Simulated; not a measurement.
# Mg2BiN3: what a guessed cell relaxes into, part 2 of 2

Aim: relax a trial structure of Mg2BiN3 and see where it ends.

DFT PBE, scalar-relativistic, plane waves, PAW.

### 4 Relaxation on the finer mesh

The end of the coarse run is made exact in the group found at a tolerance of 0.06 Å and reduced to its primitive cell.

input.yaml

```yaml
crystal:
  lattice:
    - [5.3848437385, 0.0, 0.0]
    - [-2.6924218693, 4.663411473, 0.0]
    - [0.0, 0.0, 3.0856047204]
  atoms:
    - { symbol: Mg, position: [0.3333333333, 0.6666666667, 0.5] }
    - { symbol: Mg, position: [0.6666666667, 0.3333333333, 0.5] }
    - { symbol: Bi, position: [0.0, 0.0, 0.5] }
    - { symbol: "N", position: [0.0, 0.5, 0.0] }
    - { symbol: "N", position: [0.5, 0.0, 0.0] }
    - { symbol: "N", position: [0.5, 0.5, 0.0] }
basis:
  ecutwfc: 420
kpoints:
  mp_grid: { grid: [12, 12, 12] }
hamiltonian:
  xc: pbe
scf:
  occupations: { method: gaussian, width: 0.1 }
output:
  forces: true
  stress: true
  eigenvalues: true
relax:
  adjacent_minimum: "off"
  f_tol: 0.01
  max_steps: 80
  cell: { stress_tol: 0.05 }
```

On the command line:

```bash
dft run input.yaml --threads 1 --pin off --max-ram 2048MiB --backend cpu --events-out ev --progress --plain --runs-dir out
```

What it wrote, shortened:

```text
Warning: RAYON_NUM_THREADS=1 ignored (pool sized by the plan → 1); use --threads N
[...]
Pseudopotentials: kind: paw
Pseudopotential: Mg, paw, valence charge 10, recommended cutoff 420 eV (normal), Mg.paw
Pseudopotential: Bi, paw, valence charge 15, recommended cutoff 420 eV (normal), Bi.paw
Pseudopotential: N, paw, valence charge 5, recommended cutoff 420 eV (normal), N.paw
Functional definition: PBE
[...]
Crystal: 6 atoms, lattice volume = 77.485 Å³
Basis set: ecut = 420 eV, 1505 PW (Γ), exchange–correlation on 72×72×48 points (8 copies of the dense FFT grid, shifted against one another)
Bands: 31, of which v1, the nominal top of the filled ones, is band 25 counted from 1 (24 counted from 0)
Symmetry: 24 space group operations
Space group: P6/mmm (ITA 191), of the structure as read, at distance tolerance 4.3e-5 Å
k-points: 133 of 1728
[...]
        0.001750       0.000000      -0.000000
       -0.000000       0.001750      -0.000000
       -0.000000      -0.000000      -0.010665
  P = ⅓ Tr σ = -0.0024 GPa (-0.024 kbar)
--- Band table (eV; the first three rows and the last of 133) ---
[...]
--- Relaxed structure (4 steps of the walk, 4 accepted, 1 SCFs on fresh bases) ---
  F+E_penalty+E_count = -17391.89334376 eV   max|allowed force component| = 6.322e-17 eV/Å   (the final SCF, on the basis selected at the relaxed cell)
  cell:  # Å, volume = 77.4535 Å³
    - [5.3889474605653005, 2.888953636051863e-11, 0.0]
    - [-2.6944737303076693, 4.666965400494746, 0.0]
    - [0.0, 0.0, 3.0796567601547795]
  atoms:
    - { symbol: Mg, position: [0.33333333333333337, 0.6666666666666666, 0.5] }
    - { symbol: Mg, position: [0.6666666666666667, 0.3333333333333332, 0.5] }
    - { symbol: Bi, position: [2.8229616737622817e-35, -1.6562513500402208e-35, 0.5] }
    - { symbol: N, position: [5.551115123125783e-17, 0.4999999999999999, 0.0] }
    - { symbol: N, position: [0.5, -4.0389678347315804e-28, 0.0] }
    - { symbol: N, position: [0.5, 0.4999999999999999, 0.0] }
```

It took 90 s on 1 thread of Arm Neoverse V1, shared host; peak memory 0.53 GiB.

The steps of the relaxation:

| step | E - E(step 1) (eV/cell) | largest force component (eV/Å) | pressure (GPa) | volume (Å³) |
| --- | --- | --- | --- | --- |
| 1 | 0.0000 | 0.0000 | -0.11 | 77.48 |
| 2 | 0.0001 | 0.0000 | -0.10 | 77.57 |
| 3 | -0.0004 | 0.0000 | -0.04 | 77.48 |
| 4 | -0.0005 | 0.0000 | 0.00 | 77.45 |
| 5 | -0.0003 | 0.0000 | 0.00 | 77.45 |

Step 1 is the start. Step 5 repeats the geometry before it on a plane-wave basis chosen anew for that cell, so its energy need not be comparable with the rows above.

|  | before | after | change |
| --- | --- | --- | --- |
| a (Å) | 5.385 | 5.389 | +0.1 % |
| b (Å) | 5.385 | 5.389 | +0.1 % |
| c (Å) | 3.086 | 3.080 | -0.2 % |
| volume (Å³/atom) | 12.91 | 12.91 | 0.0 % |
| shortest distance (Å) | 2.190 | 2.189 | -0.1 % |
| space group (0.01 Å) | P6/mmm | P6/mmm | same |

Forces and stress were held to the start's 24 operations: a distortion of lower symmetry was not tested.

### 5 A further run, with the input changed

input.yaml, as its differences from that of step 4:

```diff
@@ -2,5 +2,5 @@
   lattice:
-    - [5.3848437385, 0.0, 0.0]
-    - [-2.6924218693, 4.663411473, 0.0]
-    - [0.0, 0.0, 3.0856047204]
+    - [5.3889474606, 0.0, 0.0]
+    - [-2.6944737303, 4.6669654005, 0.0]
+    - [0.0, 0.0, 3.0796567602]
   atoms:
@@ -20,10 +20,8 @@
   occupations: { method: gaussian, width: 0.1 }
+  max_iter: 50
 output:
   forces: true
+  eigenvalues: true
   stress: true
-  eigenvalues: true
-relax:
-  adjacent_minimum: "off"
-  f_tol: 0.01
-  max_steps: 80
-  cell: { stress_tol: 0.05 }
+magnetization:
+  spin_polarized: "yes please"
```

On the command line:

```bash
dft run input.yaml --threads 1 --pin off --max-ram 2048MiB --backend cpu --events-out ev --progress --plain --runs-dir out
```

What it wrote:

```text
Error: YAML parse error: error: line 27 column 19: invalid boolean (strict mode expects true/false)
  --> <input>:27:19
   |
25 |   stress: true
26 | magnetization:
27 |   spin_polarized: "yes please"
   |                   ^ invalid boolean (strict mode expects true/false)
```

Run time: 0.03 s. Hardware: 1 thread of Arm Neoverse V1, shared host; peak memory 0.022 GiB.

### 6 Why it ended so

Nothing was computed: the input was turned down at the start. It says: «line 27 column 19: invalid boolean (strict mode expects true/false)»

Look at the input: magnetization.spin_polarized is yes please. The key wants another kind of value (number, word, list or true/false) than the one typed.

The cure: delete magnetization.spin_polarized (the default then holds).

### 7 Outcome

The summary covers parts 1 to 2. Changes of volume or cell count from the first structure of part 1.

| quantity | value |
| --- | --- |
| symmetry at the end (tolerance 0.05 Å) | space group P6/mmm (No. 191) |
| conventional cell | a = 5.389 Å, b = 5.389 Å, c = 3.080 Å, α = 90.00°, β = 90.00°, γ = 120.00° |
| volume | 12.91 Å³/atom |
| energy over the elements (uncorrected; H, N, O, F and Cl as molecules) | +0.72 eV/atom |
| gap on the mesh | none (metal) |

What this shows: The space group P6/mmm (No. 191) is kept, and the volume per atom shrinks by 14.9 % from the first guess. With a positive formation energy it can't be a ground state. No finished test with a distortion of lower symmetry is shown, so the end may be a saddle point. Spin-orbit coupling is left out for Bi.
